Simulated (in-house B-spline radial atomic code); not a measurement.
# Fe⁶⁺: two electrons outside a closed core

Which levels has Fe⁶⁺, how pure are their terms, and how much do the corrections beyond plain CI move them?

Program: an in-house B-spline radial atomic code, version 1. Level of theory: configuration interaction of two valence electrons in the frozen-core Dirac-Hartree-Fock potential, then with screened core-valence correlation, Breit and QED (CI+MBPT), no-pair Dirac, B-spline basis. These are calculated values, not measurements, unless marked.

**The experiment to reproduce.**

NIST Atomic Spectra Database, ionization energies reports: ionisation energy of Fe⁶⁺ 124.967 eV.

The runs below are set against these values where they give the same quantity.

## Step 1: Starting point

| Item | Value |
| --- | --- |
| element | iron (Z = 26) |
| charge | +6 |
| core | [Ne] 3s2 3p6 |
| nucleus | mass number 56, rms radius 3.738 fm |

## Step 2: The run, and its levels

Input settings, with the grid that the program derived:

```ini
basis_form = 3
Z = 26
core_configuration = [Ne] 3s2 3p6
rms_radius = 3.7377
mass_number = 56
speed_of_light = 137.035999084
box_radius = 11.25
lmax = 6
intervals = 63
virtual_cutoff = 1352.0
```

On the command line:

```console
> python run_mb.py task.json out
```

The settings stand in task.json.

Results of the run (chosen fields of its result record, rounded):

```text
status: converged
ion: ["3d3/2", -5.561305902, -5.467723682]
complete_below [hartree]: -8.594239282
lowest_core_excitation [hartree]: 1.83635
mean_screening: {"0": -0.0148, "1": -0.111, "2": -0.0228, "3": -0.0103, "4": -0.00824, "5": -0.00993, "6": -0.00249}
ci_size: 2746
levels [hartree (two-electron valence energies)]:
  - {"J": 2, "odd": 0, "e": -10.1551353, "e_ci": -9.91433448, "match": 0.999, "conf": [["3d2", 0.996], ["3d4d", 0.00195]], "term": "3F", "term_weight": 0.997, "jj": "3/2,3/2", "g": 0.66696}
  - {"J": 3, "odd": 0, "e": -10.150409, "e_ci": -9.9095905, "match": 0.999, "conf": [["3d2", 0.996]], "term": "3F", "term_weight": 1.0, "jj": "3/2,5/2", "g": 1.0835}
  - {"J": 4, "odd": 0, "e": -10.1446268, "e_ci": -9.90366266, "match": 0.999, "conf": [["3d2", 0.996], ["3d4d", 0.00207]], "term": "3F", "term_weight": 0.999, "jj": "5/2,5/2", "g": 1.2504}
  - {"J": 2, "odd": 0, "e": -10.072844, "e_ci": -9.82874081, "match": 0.996, "conf": [["3d2", 0.994]], "term": "1D", "term_weight": 0.931, "jj": "3/2,5/2", "g": 1.0321}
  - {"J": 0, "odd": 0, "e": -10.0607342, "e_ci": -9.81271283, "match": 0.999, "conf": [["3d2", 0.994], ["3d4d", 0.00247]], "term": "3P", "term_weight": 0.999, "jj": "3/2,3/2"}
  - {"J": 1, "odd": 0, "e": -10.058997, "e_ci": -9.81101846, "match": 0.999, "conf": [["3d2", 0.994], ["3d4d", 0.00382]], "term": "3P", "term_weight": 1.0, "jj": "3/2,5/2", "g": 1.5012}
  - {"J": 2, "odd": 0, "e": -10.0552055, "e_ci": -9.80722477, "match": 0.996, "conf": [["3d2", 0.994], ["3d4d", 0.0026]], "term": "3P", "term_weight": 0.934, "jj": "5/2,5/2", "g": 1.468}
  - {"J": 4, "odd": 0, "e": -10.0228895, "e_ci": -9.77599977, "match": 0.999, "conf": [["3d2", 0.993]], "term": "1G", "term_weight": 0.999, "jj": "3/2,5/2", "g": 1.0002}
  - {"J": 0, "odd": 0, "e": -9.83774961, "e_ci": -9.60475829, "match": 0.999, "conf": [["3d2", 0.987], ["3d4d", 0.0087]], "term": "1S", "term_weight": 0.999, "jj": "5/2,5/2"}
```

Wall time 2.1 min (1 thread, shared host).

Fields of a level: J, parity (odd), the two-electron energy e with all corrections and e_ci from plain CI (hartree), match between the two, leading configurations in the ion's orbitals, term and its weight, jj label, Landé g.

Levels above complete_below are not shown. The record's own labels can count the outer n one higher than the tables below, which number each series by energy.

## Step 3: Level list

Excitation energies (cm⁻¹). The table gives the lowest levels of the complete part, and series are numbered by energy.

```
  level  purity      g     CI  CI+MBPT
3d2 3F2    1.00  0.667      0        0
3d2 3F3    1.00  1.083   1041     1037
3d2 3F4    1.00  1.250   2342     2306
3d2 1D2    0.93  1.032  18786    18061
3d2 3P0    1.00      -  22303    20719
3d2 3P1    1.00  1.501  22675    21100
3d2 3P2    0.93  1.468  23508    21932
3d2 1G4    1.00  1.000  30361    29025
3d2 1S0    1.00      -  67944    69658
```

## Step 4: Matrix elements and lines

From the result record:

```text
transitions:
  - ["E2", 1, 0, -0.19635, -0.21277]
  - ["E2", 2, 0, 0.038751, 0.04206]
  - ["E2", 2, 1, 0.19883, 0.21564]
  - ["E2", 3, 0, -0.085417, -0.092409]
  - ["E2", 3, 1, -0.11888, -0.12852]
  - ["E2", 3, 2, 0.26999, 0.29221]
  - ["E2", 4, 0, -0.49943, -0.54098]
  - ["E2", 4, 3, 0.1191, 0.1289]
  - ["E2", 5, 0, -0.49648, -0.53748]
  - ["E2", 5, 1, -0.70445, -0.76295]
  - ["E2", 5, 3, -0.21103, -0.22847]
  - ["E2", 6, 0, -0.17537, -0.18966]
  - ["E2", 6, 1, -0.48568, -0.52551]
  - ["E2", 6, 2, 0.9423, 1.0201]
  - ["E2", 6, 3, 0.056234, 0.060313]
  - ["E2", 6, 4, 0.45866, 0.49609]
  - ["E2", 6, 5, 0.68263, 0.73833]
  - ["E2", 7, 0, -0.040602, -0.043565]
  - ["E2", 7, 1, -0.0080431, -0.0081993]
  - ["E2", 7, 2, -0.034108, -0.037102]
  - ["E2", 7, 3, 0.6632, 0.7158]
  - ["E2", 7, 6, -0.20317, -0.2191]
  - ["E2", 8, 0, 0.028853, 0.03137]
  - ["E2", 8, 3, -0.78731, -0.84923]
  - ["E2", 8, 6, 0.22666, 0.24453]
  - ["M1", 1, 0, -2.5831, "-"]
  - ["M1", 2, 1, 2.6026, "-"]
  - ["M1", 3, 0, -0.10288, "-"]
  - ["M1", 3, 1, 0.14324, "-"]
  - ["M1", 5, 0, -0.0039544, "-"]
  - "... 9 more rows left out ..."
```

Each row: multipole, upper and lower level (counted from 0 in the list of levels), and the reduced element with and without core polarisation (atomic units; M1 in Bohr magnetons).

A choice of fast lines, with preference for those that end on the four lowest levels:

```
kind    upper    lower  wavelength (nm)  rate (1/s)  gf
  E2  3d2 1S0  3d2 1D2           193.81    2.54e+01   -
  E2  3d2 1S0  3d2 3P2           209.53    1.42e+00   -
  M1  3d2 1D2  3d2 3F3           587.42    5.46e-01   -
  M1  3d2 1G4  3d2 3F4           374.28    4.10e-01   -
  M1  3d2 1S0  3d2 3P1           205.94    6.59e+00   -
```

## Step 5: What came out

| quantity | value |
| --- | --- |
| ground level | 3d2 3F2 |
| ionisation energy | 125.00 eV (plain CI 121.00 eV) |
| first excited level | 3d2 3F3 at 1037 cm⁻¹ |
| largest CI block | 2746 |
| measured ionisation energy | 124.97 eV (NIST Atomic Spectra Database, ionization energies) |

**Reading.** The ground level is 3d2 3F2; the corrections beyond plain CI change the ionisation energy by +4.0 eV, to 125.00 eV. The lowest 9 levels have a mean term purity of 0.98, so LS labels hold well. The measured ionisation energy is 124.97 eV, so the final value is off by +0.030 %.
